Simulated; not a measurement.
# Bi8Te9: field gradients as cell or settings change, part 2 of 3

More tests of how the quadrupolar parameters of Bi8Te9 respond to changes of cell, atoms or settings. The cell is a COD entry. Its positions were relaxed in an earlier run. Planned: ions relaxed at fixed cell; functional r2SCAN at the relaxed positions; a check of xc with width.

DFT, PBE, plane-wave PAW, default files, scalar-relativistic, frozen cores, as far as a step names no other. The steps go on from the part before.

### 3 Functional r2SCAN at the relaxed positions

The input, input.yaml:

```yaml
crystal:
  lattice:
    - [2.205, 1.2730573436, 34.3333333333]
    - [-2.205, 1.2730573436, 34.3333333333]
    - [0.0, -2.5461146871, 34.3333333333]
  atoms:
    - { symbol: Bi, position: [0.1176967313, 0.1176967313, 0.1176967313] }
    - { symbol: Bi, position: [0.8823032687, 0.8823032687, 0.8823032687] }
    - { symbol: Bi, position: [0.1748656909, 0.1748656909, 0.1748656909] }
    - { symbol: Bi, position: [0.8251343091, 0.8251343091, 0.8251343091] }
    - { symbol: Bi, position: [0.352958743, 0.352958743, 0.352958743] }
    - { symbol: Bi, position: [0.647041257, 0.647041257, 0.647041257] }
    - { symbol: Bi, position: [0.4118534257, 0.4118534257, 0.4118534257] }
    - { symbol: Bi, position: [0.5881465743, 0.5881465743, 0.5881465743] }
    - { symbol: Te, position: [0.2969823236, 0.2969823236, 0.2969823236] }
    - { symbol: Te, position: [0.7030176764, 0.7030176764, 0.7030176764] }
    - { symbol: Te, position: [0.0, 0.0, 0.0] }
    - { symbol: Te, position: [0.2351011707, 0.2351011707, 0.2351011707] }
    - { symbol: Te, position: [0.7648988293, 0.7648988293, 0.7648988293] }
    - { symbol: Te, position: [0.0618312102, 0.0618312102, 0.0618312102] }
    - { symbol: Te, position: [0.9381687898, 0.9381687898, 0.9381687898] }
    - { symbol: Te, position: [0.4679313386, 0.4679313386, 0.4679313386] }
    - { symbol: Te, position: [0.5320686614, 0.5320686614, 0.5320686614] }
kpoints:
  mp_grid: { grid: [10, 10, 10] }
scf:
  occupations: { method: fermi_dirac, width: 0.05 }
hamiltonian:
  xc: r2scan
  pseudopotentials: { kind: paw, frozen_core: stored }
output:
  forces: true
  stress: true
  populations: true
  efg: { quadrupole_moments_barn: { Bi: -0.516 } }
```

Launch:

```sh
$ dft run input.yaml --threads 4 --pin off --max-ram 8192MiB --backend cpu --events-out ev --progress --plain --runs-dir out
```

What it wrote:

```text
Warning: RAYON_NUM_THREADS=4 ignored (pool sized by the plan → 4); use --threads N
basis.fft_grid_basis auto: the FFT boxes are laid along the combinations [[1, 0, -1], [0, 1, -1], [0, 0, 1]] of the cell's own vectors, 4.410, 4.410 and 34.428 Å long. The dense box has 36×36×256 points. Along the cell's own vectors, as sized, it would have 256×256×256, 50.57 times as many. Of the 12 symmetry operations that the crystal satisfies within crystal.symmetry.tolerance (time reversal apart; of a slab, those that keep its plane) the dense box along the cell's own vectors carries 12, and the one as laid loses 8 of those. basis.fft_grid_basis: typed keeps the cell's own vectors: state it where this run's energies or levels are differenced outside the engine with another run's, or held beside a run that keeps those vectors.
Te, Bi: output.efg is read without spin–orbit coupling, which moves field gradients at and beside such atoms by some per cent and up to a factor of two; PAW files take it under magnetization.noncollinear and magnetization.spin_orbit
Engine: dft, x86_64-unknown-linux-gnu
Pseudopotentials: kind: paw
Pseudopotential: Bi, paw, valence charge 15, recommended cutoff 500 eV (meta_gga), Bi.paw
Pseudopotential: Te, paw, valence charge 16, recommended cutoff 500 eV (meta_gga), Te.paw
Functional definition: r2SCAN
  parameter k0 = 0.174
  parameter k1 = 0.065
  parameter a1 = 4.9479
  exchange = r2scan_x(k0 = k0, k1 = k1, a1 = a1)
  correlation = r2scan_c
Crystal: 17 atoms, lattice volume = 578.261 Å³
Basis set: ecut = 500 eV, 14507 PW (Γ), FFT grids on a1−a3, a2−a3, a3, exchange–correlation on 144×144×1024 points (64 copies of the dense FFT grid, shifted against one another)
Bands: 159, of which v1, the nominal top of the filled ones, is band 132 counted from 1 (131 counted from 0)
Symmetry: 12 space group operations
Space group: R-3m (ITA 166), of the structure as read, at distance tolerance 8.3e-5 Å
k-points: 116 of 1000
Non-local potential: Bi, projectors of the file, l = 0: 2, l = 1: 2, l = 2: 2, l = 3: 2
Non-local potential: Te, projectors of the file, l = 0: 2, l = 1: 2, l = 2: 2, l = 3: 2
PAW form: soft (Blöchl's): semilocal exchange-correlation on the pseudo side does not see the compensation charge
PAW frozen core: Bi, as the file was generated: the input asks for it (`frozen_core: stored`)
PAW frozen core: Te, as the file was generated: the input asks for it (`frozen_core: stored`)
PAW one-centre angular grid: Bi, 590 points (default); XC on 160 Gauss nodes
PAW one-centre angular grid: Te, 590 points (default); XC on 160 Gauss nodes
Initial density: superposition of atomic densities (neutral atoms: chi_scale 0, normalization atom), corrected by the library's trained network
Initial wavefunctions: pseudopotential atomic-orbital guess
Functional: x = r2scan, c = r2scan; τ floored in thin density (d = 2e-4 eV/Å³)
SCF iter   1: F=—  HF=-162245.609808 eV  |F-HF|=—  |Δ(HF+E_count)|=         —  Δρ=3.04e-3  dr2=5.76e-1  dr2_τ=1.73e-2  ethr=1.77e-3  ⟨swp⟩=6.1  Hψ=74272  notcnv=0  defer=531
preconditioner: auto → LDOS  [metal: Δε(μ)=0.044 eV  Ē_g=8.859 eV  σ=0.050 eV  W_gap=0.22  n_scr=140 (ndim 8)  ℏωp=15.0 eV  f_vac=0.013  D(μ)=0.17/eV (n_scr^D=2)  β→1.0]
SCF iter   2: F=—  HF=-162250.287532 eV  |F-HF|=—  |Δ(HF+E_count)|=    4.68e0  Δρ=2.39e-2  dr2=4.64e2  dr2_τ=8.46e-2  ethr=2.18e-4  ⟨swp⟩=4.3  Hψ=35937  notcnv=0  defer=1680  recentre
SCF iter   3: F=—  HF=-162245.663684 eV  |F-HF|=—  |Δ(HF+E_count)|=    4.62e0  Δρ=2.90e-3  dr2=4.77e-1  dr2_τ=7.57e-4  ethr=2.18e-4  ⟨swp⟩=3.6  Hψ=40220  notcnv=0  defer=1290
SCF iter   4: F=—  HF=-162245.656140 eV  |F-HF|=—  |Δ(HF+E_count)|=   7.54e-3  Δρ=2.51e-3  dr2=2.65e-1  dr2_τ=7.38e-4  ethr=1.81e-4  ⟨swp⟩=1.2  Hψ=21269  notcnv=0  defer=1290
SCF iter   5: F=—  HF=-162245.646082 eV  |F-HF|=—  |Δ(HF+E_count)|=   1.01e-2  Δρ=1.66e-3  dr2=3.90e-2  dr2_τ=5.42e-4  ethr=1.00e-4  ⟨swp⟩=1.2  Hψ=20496  notcnv=0  defer=1298
SCF iter   6: F=—  HF=-162245.659654 eV  |F-HF|=—  |Δ(HF+E_count)|=   1.36e-2  Δρ=1.68e-3  dr2=1.86e-1  dr2_τ=3.01e-4  ethr=1.48e-5  ⟨swp⟩=2.5  Hψ=33868  notcnv=0  defer=1298  recentre
SCF iter   7: F=—  HF=-162245.647750 eV  |F-HF|=—  |Δ(HF+E_count)|=   1.19e-2  Δρ=8.27e-4  dr2=5.33e-3  dr2_τ=9.58e-5  ethr=1.48e-5  ⟨swp⟩=2.3  Hψ=22839  notcnv=0  defer=1299
SCF iter   8: F=—  HF=-162245.649148 eV  |F-HF|=—  |Δ(HF+E_count)|=   1.40e-3  Δρ=3.79e-4  dr2=1.80e-2  dr2_τ=2.16e-5  ethr=2.02e-6  ⟨swp⟩=2.1  Hψ=24158  notcnv=0  defer=1452  recentre
SCF iter   9: F=—  HF=-162245.648828 eV  |F-HF|=—  |Δ(HF+E_count)|=   3.20e-4  Δρ=2.41e-4  dr2=9.21e-3  dr2_τ=7.56e-6  ethr=2.02e-6  ⟨swp⟩=2.0  Hψ=19482  notcnv=0  defer=1453
SCF iter  10: F=—  HF=-162245.648490 eV  |F-HF|=—  |Δ(HF+E_count)|=   3.37e-4  Δρ=1.72e-4  dr2=1.98e-4  dr2_τ=2.82e-6  ethr=2.02e-6  ⟨swp⟩=2.0  Hψ=18228  notcnv=0  defer=1453
SCF iter  11: F=—  HF=-162245.648481 eV  |F-HF|=—  |Δ(HF+E_count)|=   9.34e-6  Δρ=4.23e-5  dr2=2.53e-5  dr2_τ=2.86e-7  ethr=7.48e-8  ⟨swp⟩=2.7  Hψ=30799  notcnv=0  defer=1453
SCF iter  12: F=—  HF=-162245.648532 eV  |F-HF|=—  |Δ(HF+E_count)|=   5.08e-5  Δρ=1.92e-5  dr2=5.42e-6  dr2_τ=5.82e-8  ethr=9.58e-9  ⟨swp⟩=2.0  Hψ=21003  notcnv=0  defer=1480
SCF iter  13: F=—  HF=-162245.648533 eV  |F-HF|=—  |Δ(HF+E_count)|=   9.36e-7  Δρ=8.28e-6  dr2=2.19e-6  dr2_τ=1.39e-8  ethr=2.05e-9  ⟨swp⟩=2.0  Hψ=20545  notcnv=0  defer=1482
SCF iter  14: F=—  HF=-162245.648533 eV  |F-HF|=—  |Δ(HF+E_count)|=   2.27e-7  Δρ=6.48e-6  dr2=2.99e-6  dr2_τ=6.63e-9  ethr=8.30e-10  ⟨swp⟩=2.0  Hψ=20053  notcnv=0  defer=1483
SCF iter  15: F=—  HF=-162245.648533 eV  |F-HF|=—  |Δ(HF+E_count)|=   1.61e-7  Δρ=3.58e-6  dr2=2.57e-7  dr2_τ=1.51e-9  ethr=8.30e-10  ⟨swp⟩=2.0  Hψ=18316  notcnv=0  defer=1483
SCF iter  16: F=-162245.648533 eV  HF=-162245.648533 eV  |F-HF|=2.10e-8  |Δ(HF+E_count)|=   2.50e-8  Δρ=1.72e-6  dr2=3.59e-8  dr2_τ=4.65e-10  ethr=3.79e-11  ⟨swp⟩=12.8  Hψ=93145  notcnv=0
SCF 1 converged in 16 iterations: F = -162245.648533 eV  dr2 = 3.59e-8
SCF converged after 16 iterations
Free energy (F): -162245.648533 eV
Harris-Foulkes:  -162245.648533 eV  (|F-HF|=2.10e-8)
Internal energy: -162245.645765 eV  (E = F + TS)
E sigma→0 (E₀):  -162245.647149 eV
Entropy (-TS):   -0.002768 eV (-0.163 meV/atom)
Fermi energy:    9.657626 eV
--- Per-component energies (eV) ---
  E_band       = -3381.100143
  E_kinetic    = 4029.113324
  E_local      = -23789.743038  (includes V_loc(G=0)·N_el)
  E_nonlocal   = 1708.456887
  E_hartree    = 11334.403866
  E_xc         = -2166.191082
  E_vxc        = -2259.451580  (∫ρ·V_xc dr)
  E_paw        = -127683.410788  (= ΣΔE_a)
  E_vpaw       = -5885.750598  (= ΣTr[D̂ρ^β])
  E_aug_tail   = -0.002565  (compensation charges beyond the density's cutoff)
  E_vtau       = 147.469489  (kinetic-family band-sum trace: ∫τ·v_τ [+ j·A + Jᵃ·Aᵃ] dr)
  E_ewald      = -25678.272369
  E_smearing   = -0.002768  (= −TS)
  E_closure    = -0.000000  (closes the sum)
  Σ components = -162245.648533   (vs F -162245.648533, Δ=0.00e0)
--- Forces (eV/Å), atoms counted from 1 ---
  atom   1  Bi     0.00000000     0.00000000     0.08866863
  atom   2  Bi     0.00000000    -0.00000000    -0.08866863
  atom   3  Bi     0.00000000    -0.00000000    -0.24897418
  atom   4  Bi     0.00000000     0.00000000     0.24897418
  atom   5  Bi    -0.00000000     0.00000000     0.09196892
  atom   6  Bi     0.00000000    -0.00000000    -0.09196892
  atom   7  Bi     0.00000000    -0.00000000    -0.09674881
  atom   8  Bi     0.00000000     0.00000000     0.09674881
  atom   9  Te     0.00000000     0.00000000     0.22591945
  atom  10  Te     0.00000000    -0.00000000    -0.22591945
  atom  11  Te    -0.00000000    -0.00000000     0.00000000
  atom  12  Te     0.00000000    -0.00000000    -0.00106230
  atom  13  Te     0.00000000     0.00000000     0.00106230
  atom  14  Te     0.00000000     0.00000000     0.23629278
  atom  15  Te     0.00000000    -0.00000000    -0.23629278
  atom  16  Te     0.00000000    -0.00000000    -0.20041294
  atom  17  Te     0.00000000     0.00000000     0.20041294
  max |Σ_I F_I| component: 2.78e-17 eV/Å
--- Stress (GPa, compression-positive) ---
        1.288675       0.000000       0.000000
        0.000000       1.288675       0.000000
        0.000000       0.000000       1.315039
  P = ⅓ Tr σ = 1.2975 GPa (12.975 kbar)
--- PAW observables at the nuclei: V_zz in 10²¹ V/m², potentials from the cell's mean, atoms counted from 1 ---
  atom   1  Bi V_zz =    +3.684925   η = 0.0000   by run symmetry: allowed   C_q = -45.9762 MHz
            electrostatic potential = -17828.978183 V   contact ρ = none
  atom   2  Bi V_zz =    +3.684925   η = 0.0000   by run symmetry: allowed   C_q = -45.9762 MHz
            electrostatic potential = -17828.978183 V   contact ρ = none
  atom   3  Bi V_zz =    +4.366941   η = 0.0000   by run symmetry: allowed   C_q = -54.4856 MHz
            electrostatic potential = -17830.124360 V   contact ρ = none
  atom   4  Bi V_zz =    +4.366941   η = 0.0000   by run symmetry: allowed   C_q = -54.4856 MHz
            electrostatic potential = -17830.124360 V   contact ρ = none
  atom   5  Bi V_zz =    +2.325417   η = 0.0000   by run symmetry: allowed   C_q = -29.0138 MHz
            electrostatic potential = -17828.947154 V   contact ρ = none
  atom   6  Bi V_zz =    +2.325417   η = 0.0000   by run symmetry: allowed   C_q = -29.0138 MHz
            electrostatic potential = -17828.947154 V   contact ρ = none
  atom   7  Bi V_zz =    +1.824310   η = 0.0000   by run symmetry: allowed   C_q = -22.7616 MHz
            electrostatic potential = -17828.947656 V   contact ρ = none
  atom   8  Bi V_zz =    +1.824310   η = 0.0000   by run symmetry: allowed   C_q = -22.7616 MHz
            electrostatic potential = -17828.947656 V   contact ρ = none
  atom   9  Te V_zz =    -2.199374   η = 0.0000   by run symmetry: allowed
            electrostatic potential = -8648.946842 V   contact ρ = none
  atom  10  Te V_zz =    -2.199374   η = 0.0000   by run symmetry: allowed
            electrostatic potential = -8648.946842 V   contact ρ = none
  atom  11  Te V_zz =    +8.598226   η = 0.0000   by run symmetry: allowed
            electrostatic potential = -8649.141031 V   contact ρ = none
  atom  12  Te V_zz =    +8.542511   η = 0.0000   by run symmetry: allowed
            electrostatic potential = -8649.108951 V   contact ρ = none
  atom  13  Te V_zz =    +8.542511   η = 0.0000   by run symmetry: allowed
            electrostatic potential = -8649.108951 V   contact ρ = none
  atom  14  Te V_zz =    -2.486827   η = 0.0000   by run symmetry: allowed
            electrostatic potential = -8648.926329 V   contact ρ = none
  atom  15  Te V_zz =    -2.486827   η = 0.0000   by run symmetry: allowed
            electrostatic potential = -8648.926329 V   contact ρ = none
  atom  16  Te V_zz =    +0.071030   η = 0.0000   by run symmetry: allowed
            electrostatic potential = -8648.896513 V   contact ρ = none
  atom  17  Te V_zz =    +0.071030   η = 0.0000   by run symmetry: allowed
            electrostatic potential = -8648.896513 V   contact ρ = none
--- Band table (eV; the first three rows and the last of 116) ---
  k-point 0: bands = ["-28.4104", "-28.4104", "-28.4104", "-28.4104", "-28.4058", "-28.4058", "-28.4042", "-28.4042", "-28.4042", "-28.4042", "-28.3783", "-28.3783", "-28.3783", "-28.3783", "-28.3702", "-28.3702", "-28.3702", "-28.3702", "-28.3657", "-28.3657", "-28.3558", "-28.3558", "-28.3558", "-28.3558", "-28.3490", "-28.3490", "-28.3489", "-28.3489", "-28.3457", "-28.3457", "-28.2229", "-28.2229", "-28.2188", "-28.2188", "-28.2188", "-28.2188", "-28.1913", "-28.1898", "-28.1898", "-28.1898", "-28.1898", "-28.1871", "-28.1871", "-28.1576", "-28.1576", "-14.8384", "-14.8384", "-14.8371", "-14.8371", "-14.8371", "-14.8371", "-14.8363", "-14.8363", "-14.8292", "-14.8279", "-14.8272", "-14.8272", "-14.8249", "-14.8249", "-14.8233", "-14.8233", "-14.8233", "-14.8233", "-14.8233", "-14.8233", "-14.8093", "-14.8093", "-14.8093", "-14.8093", "-14.8011", "-14.8011", "-14.7963", "-14.7963", "-14.7963", "-14.7963", "-13.8735", "-13.8735", "-13.7301", "-13.7301", "-13.7295", "-13.5608", "-13.5464", "-13.5464", "-13.4468", "-13.4468", "-4.6696", "-4.6228", "-4.5693", "-4.1915", "-4.1424", "-3.9635", "-3.3974", "-2.5183", "-2.4723", "-2.1732", "-0.8713", "-0.4418", "-0.3072", "0.5921", "0.6641", "1.1365", "1.4425", "6.3580", "6.4870", "6.9287", "6.9482", "7.1338", "7.1338", "7.1565", "7.1565", "7.2120", "7.2120", "7.3230", "7.3230", "7.4172", "7.4172", "7.4577", "7.5279", "7.5279", "7.5355", "7.8537", "7.8911", "7.8911", "7.9686", "7.9686", "8.1067", "8.1067", "8.8865", "9.0635", "9.0696", "9.0696", "9.5578", "9.7579", "9.9419", "9.9507", "9.9507", "9.9927", "9.9927", "10.2924", "10.2924", "10.4271", "10.8862", "10.8983", "10.8983", "11.1894", "11.1894", "11.1980", "11.3000", "11.3000", "11.3004", "11.6255", "12.0787", "12.0787", "14.3320", "14.3897", "14.4208", "15.0013", "15.1139", "15.1481"]
[... 3 lines left out ...]
--- Löwdin populations: 17 sites ---
  site symbol       q [e]
     0     Bi     14.6162
     1     Bi     14.6162
     2     Bi     14.9687
     3     Bi     14.9687
     4     Bi     14.5923
     5     Bi     14.5923
     6     Bi     14.6002
     7     Bi     14.6002
     8     Te     16.1530
     9     Te     16.1530
    10     Te     16.3301
    11     Te     16.3181
    12     Te     16.3181
    13     Te     16.1455
    14     Te     16.1455
    15     Te     16.1347
    16     Te     16.1347
  spilling = 0.002319 (of n_electrons = 264.000000)
```

It took 6.2 min on 4 threads of Intel Xeon 6975P-C (Granite Rapids), shared host; peak memory 7.7 GiB.

The run ends with no gap over 0.1 eV on the mesh, largest force 0.249 eV/Å, pressure 1.3 GPa.

Beside the values of step 2 (V_zz in 10²¹ V/m²):

```tsv
site	atoms	V_zz, PBE, rigid cores	V_zz, r2SCAN, rigid cores	η, PBE, rigid cores	η, r2SCAN, rigid cores
Bi1	1, 2	3.03	3.68	0.00	0.00
Bi3	3, 4	6.22	4.37	0.00	0.00
Bi5	5, 6	1.76	2.33	0.00	0.00
Bi7	7, 8	1.31	1.82	0.00	0.00
Te9	9, 10	-1.02	-2.20	0.00	0.00
Te11	11	8.51	8.60	0.00	0.00
Te12	12, 13	8.47	8.54	0.00	0.00
Te14	14, 15	-1.23	-2.49	0.00	0.00
Te16	16, 17	0.98	0.071	0.00	0.00
```

The cutoff follows the datasets, from 420 to 500 eV. With rigid cores the core electrons don't respond to the crystal's field.

[end of part 2 of 3]
